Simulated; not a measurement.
# GeH19N3Si6: a spread of methods and bases, part 2 of 2

Gaussian basis; the settings change from run to run.

### Step 8. revPBE0/aug-pcseg-2

Options: a point charge of -1.00 e beside it.

in.yaml

```yaml
crystal:
  periodic: [false, false, false]
  atoms:
    - {symbol: Si, position_ang: [-2.155291, 0.637174, 1.404456]}
    - {symbol: N, position_ang: [-1.424793, 0.946725, -0.140826]}
    - {symbol: Si, position_ang: [-2.025610, 2.222705, -1.151835]}
    - {symbol: Ge, position_ang: [-0.158501, -0.217188, -0.789229]}
    - {symbol: N, position_ang: [1.474220, 0.609724, -0.618277]}
    - {symbol: Si, position_ang: [1.586869, 2.096189, 0.273413]}
    - {symbol: Si, position_ang: [2.841256, 0.017590, -1.508123]}
    - {symbol: N, position_ang: [-0.144242, -1.677836, 0.326632]}
    - {symbol: Si, position_ang: [1.171247, -1.885302, 1.441963]}
    - {symbol: Si, position_ang: [-1.321539, -2.936033, 0.121364]}
    - {symbol: H, position_ang: [-1.143911, 0.545054, 2.487016]}
    - {symbol: H, position_ang: [-3.064375, 1.784578, 1.673429]}
    - {symbol: H, position_ang: [-2.962095, -0.612126, 1.404505]}
    - {symbol: H, position_ang: [-1.189353, 2.245772, -2.382542]}
    - {symbol: H, position_ang: [-3.443980, 1.992409, -1.539362]}
    - {symbol: H, position_ang: [-1.938928, 3.538384, -0.468832]}
    - {symbol: H, position_ang: [-0.444004, -0.615509, -2.242547]}
    - {symbol: H, position_ang: [3.030122, 2.458991, 0.299477]}
    - {symbol: H, position_ang: [1.090275, 1.946601, 1.664180]}
    - {symbol: H, position_ang: [0.835998, 3.201527, -0.379489]}
    - {symbol: H, position_ang: [4.006540, -0.212404, -0.616915]}
    - {symbol: H, position_ang: [3.253164, 0.968910, -2.576010]}
    - {symbol: H, position_ang: [2.437616, -1.267910, -2.139764]}
    - {symbol: H, position_ang: [1.318522, -0.719097, 2.348285]}
    - {symbol: H, position_ang: [0.850848, -3.097541, 2.243935]}
    - {symbol: H, position_ang: [2.466953, -2.109864, 0.747329]}
    - {symbol: H, position_ang: [-2.015156, -3.239913, 1.398699]}
    - {symbol: H, position_ang: [-2.312721, -2.458365, -0.880568]}
    - {symbol: H, position_ang: [-0.698730, -4.191343, -0.379967]}
basis:
  gaussian: {orbitals: aug-pcseg-2, point_charges: [{charge: -1.00, position_ang: [7.823, -1.000, 0.382]}]}
hamiltonian: {xc: {name: revPBE0}}
```

Launch:

```console
$ dft run in.yaml --threads 11 --pin off --events-out ev --progress --plain --max-ram 174080MiB --backend cuda --devices 0, --max-vram 75GiB
```

Log (excerpt; [...] marks lines left out):

```text
Functional definition: revPBE0
  name "revPBE0"
  cite "Zhang & Yang, Phys. Rev. Lett. 80, 890 (1998) doi:10.1103/PhysRevLett.80.890"
  cite "Adamo & Barone, J. Chem. Phys. 110, 6158 (1999) doi:10.1063/1.478522"
  cite "Perdew, Burke & Ernzerhof, Phys. Rev. Lett. 77, 3865 (1996) doi:10.1103/PhysRevLett.77.3865"
[...]
4260 factors; their error is unknown
[...]
mean field -108557.83236861 eV, -3989.4267564049 hartree, gradient 2.1e-5 eV, S^2 0.000000; 0 other end points of the search recorded, 0 dependent functions left out
reference -108557.83248180 eV, -3989.4267605646 hartree; 78, 78 occupied and 856, 856 virtual orbitals, 4260 factors
Total energy: -108557.83248180 eV, -3989.4267605646 hartree
```

It took 25 s on 1 × H100 with 11 threads of AMD EPYC 7R13, shared host; peak host memory 1.6 GiB.

### Step 9. BHLYP/def2-mTZVP

This run has D3(BJ) with three-body dispersion.

Changes to in.yaml since step 8:

```diff
@@ -33,3 +33,4 @@
 basis:
-  gaussian: {orbitals: aug-pcseg-2, point_charges: [{charge: -1.00, position_ang: [7.823, -1.000, 0.382]}]}
-hamiltonian: {xc: {name: revPBE0}}
+  gaussian: {orbitals: def2-mTZVP}
+hamiltonian: {xc: {name: BHLYP}, dispersion: d3bjatm}
+output: {forces: true}
```

Launched as before.

Log (excerpt; [...] marks lines left out):

```text
Functional definition: BHLYP
  name "BHLYP"
  cite "Becke, J. Chem. Phys. 98, 1372 (1993) doi:10.1063/1.464304"
  cite "Becke, Phys. Rev. A 38, 3098 (1988) doi:10.1103/PhysRevA.38.3098"
  cite "Lee, Yang & Parr, Phys. Rev. B 37, 785 (1988) doi:10.1103/PhysRevB.37.785"
[...]
2586 factors; integrals over basis functions are off by at most 1.3e-3 eV
[...]
mean field -108565.87729759 eV, -3989.7224020916 hartree, gradient 2.4e-5 eV, S^2 0.000000; 0 other end points of the search recorded, 0 dependent functions left out
[...]
reference -108565.87760599 eV, -3989.7224134251 hartree; 78, 78 occupied and 204, 204 virtual orbitals, 2586 factors
Total energy: -108567.72592813 eV, -3989.7903380111 hartree
Atom 0 at    -2.155291     0.637174     1.404456 Å, force    -0.056078    -0.023853     0.172777 eV/Å
[...]
Atom 19 at     0.835998     3.201527    -0.379489 Å, force     0.153610    -0.211320     0.135794 eV/Å
Atom 20 at     4.006540    -0.212404    -0.616915 Å, force    -0.212027     0.048815    -0.181251 eV/Å
Atom 21 at     3.253164     0.968910    -2.576010 Å, force    -0.062967    -0.174752     0.196019 eV/Å
Atom 22 at     2.437616    -1.267910    -2.139764 Å, force     0.089622     0.242682     0.109738 eV/Å
Atom 23 at     1.318522    -0.719097     2.348285 Å, force    -0.017096    -0.233992    -0.181637 eV/Å
Atom 24 at     0.850848    -3.097541     2.243935 Å, force     0.080577     0.223874    -0.137112 eV/Å
Atom 25 at     2.466953    -2.109864     0.747329 Å, force    -0.251472     0.041004     0.147058 eV/Å
Atom 26 at    -2.015156    -3.239913     1.398699 Å, force     0.132101     0.041659    -0.247204 eV/Å
Atom 27 at    -2.312721    -2.458365    -0.880568 Å, force     0.180413    -0.104813     0.188366 eV/Å
Atom 28 at    -0.698730    -4.191343    -0.379967 Å, force    -0.120417     0.220731     0.098514 eV/Å
Dipole moment:    -0.019168    -0.026883    -0.097930 e Å
```

Wall time 15 s (1 × H100 with 11 threads of AMD EPYC 7R13, shared host); peak host memory 1.1 GiB.

Largest force 0.297 eV/Å, dipole 0.50 D.

### Step 10. rPW86-PBE/x2c-TZVPPall

This run has D3(BJ) dispersion.

Changes to in.yaml since step 9:

```diff
@@ -33,4 +33,4 @@
 basis:
-  gaussian: {orbitals: def2-mTZVP}
-hamiltonian: {xc: {name: BHLYP}, dispersion: d3bjatm}
+  gaussian: {orbitals: x2c-TZVPPall}
+hamiltonian: {xc: {name: rPW86-PBE}, dispersion: d3bj}
 output: {forces: true}
```

Same command.

Log (excerpt; [...] marks lines left out):

```text
Functional definition: rPW86-PBE
  name "rPW86-PBE"
  cite "Murray, Lee & Langreth, J. Chem. Theory Comput. 5, 2754 (2009) doi:10.1021/ct900365q"
  cite "Perdew, Burke & Ernzerhof, Phys. Rev. Lett. 77, 3865 (1996) doi:10.1103/PhysRevLett.77.3865"
  parent pbe
[...]
3778 factors; their error is unknown
[...]
mean field -109350.59783835 eV, -4018.5603500622 hartree, gradient 7.0e-5 eV, S^2 0.000000; 0 other end points of the search recorded, 0 dependent functions left out
[...]
reference -109350.59804347 eV, -4018.5603576002 hartree; 78, 78 occupied and 581, 581 virtual orbitals, 3778 factors
Total energy: -109351.86550648 eV, -4018.6069360065 hartree
Relativity: scalar
Atom 0 at    -2.155291     0.637174     1.404456 Å, force    -0.182793    -0.069345     0.381517 eV/Å
Atom 1 at    -1.424793     0.946725    -0.140826 Å, force    -0.170614     0.194019     0.107436 eV/Å
[...]
Atom 19 at     0.835998     3.201527    -0.379489 Å, force    -0.019682     0.042148    -0.008508 eV/Å
Atom 20 at     4.006540    -0.212404    -0.616915 Å, force     0.035926    -0.011013     0.021049 eV/Å
Atom 21 at     3.253164     0.968910    -2.576010 Å, force     0.021785     0.024328    -0.037497 eV/Å
Atom 22 at     2.437616    -1.267910    -2.139764 Å, force    -0.002821    -0.032860    -0.019884 eV/Å
Atom 23 at     1.318522    -0.719097     2.348285 Å, force     0.010776     0.034439     0.031307 eV/Å
Atom 24 at     0.850848    -3.097541     2.243935 Å, force    -0.007695    -0.030380     0.023681 eV/Å
Atom 25 at     2.466953    -2.109864     0.747329 Å, force     0.046280    -0.006900    -0.008188 eV/Å
Atom 26 at    -2.015156    -3.239913     1.398699 Å, force    -0.024970    -0.011944     0.033036 eV/Å
Atom 27 at    -2.312721    -2.458365    -0.880568 Å, force    -0.029125     0.005128    -0.024423 eV/Å
Atom 28 at    -0.698730    -4.191343    -0.379967 Å, force     0.010310    -0.046177    -0.015660 eV/Å
Dipole moment:    -0.015959    -0.022303    -0.081323 e Å
```

It took 19 s on 1 × H100 with 11 threads of AMD EPYC 7R13, shared host; peak host memory 1.4 GiB.

Largest force 0.673 eV/Å, dipole 0.41 D.

### Step 11. All runs side by side

| level | charge | multiplicity | geometry | functions | energy (eV) | time |
| --- | --- | --- | --- | --- | --- | --- |
| wB97X/aug-cc-pVTZ | 0 | 1 | shaken | 934 | -108556.535 | 23 s |
| CAM-B3LYP/cc-pVTZ | -1 | 2 | shaken | 603 | -108574.073 | 26 s |
| r2SCAN/def2-TZVPP | 0 | 1 | scaled | 659 | -108556.675 | 16 s |
| CCSD/def2-TZVP | 0 | 1 | relaxed | 477 | -108448.940 | 26 s |
| BLYP/aug-pcseg-2 | 0 | 1 | relaxed | 934 | -108572.242 | 25 s |
| B2PLYP/aug-pcseg-2 | 0 | 3 | relaxed | 934 | -108533.113 | 1.9 min |
| revPBE0/aug-pcseg-2 | 0 | 1 | relaxed, point charge | 934 | -108557.832 | 25 s |
| BHLYP/def2-mTZVP | 0 | 1 | relaxed | 282 | -108567.726 | 15 s |
| rPW86-PBE/x2c-TZVPPall | 0 | 1 | relaxed | 659 | -109351.866 | 19 s |

### Step 12. Summary of results

What follows sums up all 2 parts.

```
                                         quantity                        value
                                             runs                            9
                                         quickest       BHLYP/def2-mTZVP, 15 s
                                          slowest  B2PLYP/aug-pcseg-2, 1.9 min
spread of total energies, same state and geometry                     902.9 eV
                  dipole, same state and geometry               0.39 to 0.50 D
```

What this shows: B2PLYP/aug-pcseg-2 took 8 times as long as BHLYP/def2-mTZVP. The jobs differ in tasks and options as well as level. The totals spread over 903 eV; they can't be compared across methods or bases. Some of these runs are scalar-relativistic and others not, which shifts the totals of all-electron atoms past neon by eV; core potentials, where a basis has them, take the core out of the total altogether. At the PBE0-D4/def2-TZVP geometry and in the same state, runs without warnings or point charges leave forces up to 0.67 eV/Å (rPW86-PBE/x2c-TZVPPall). At that geometry and state the dipole changes by 26 % between the lowest and highest value.
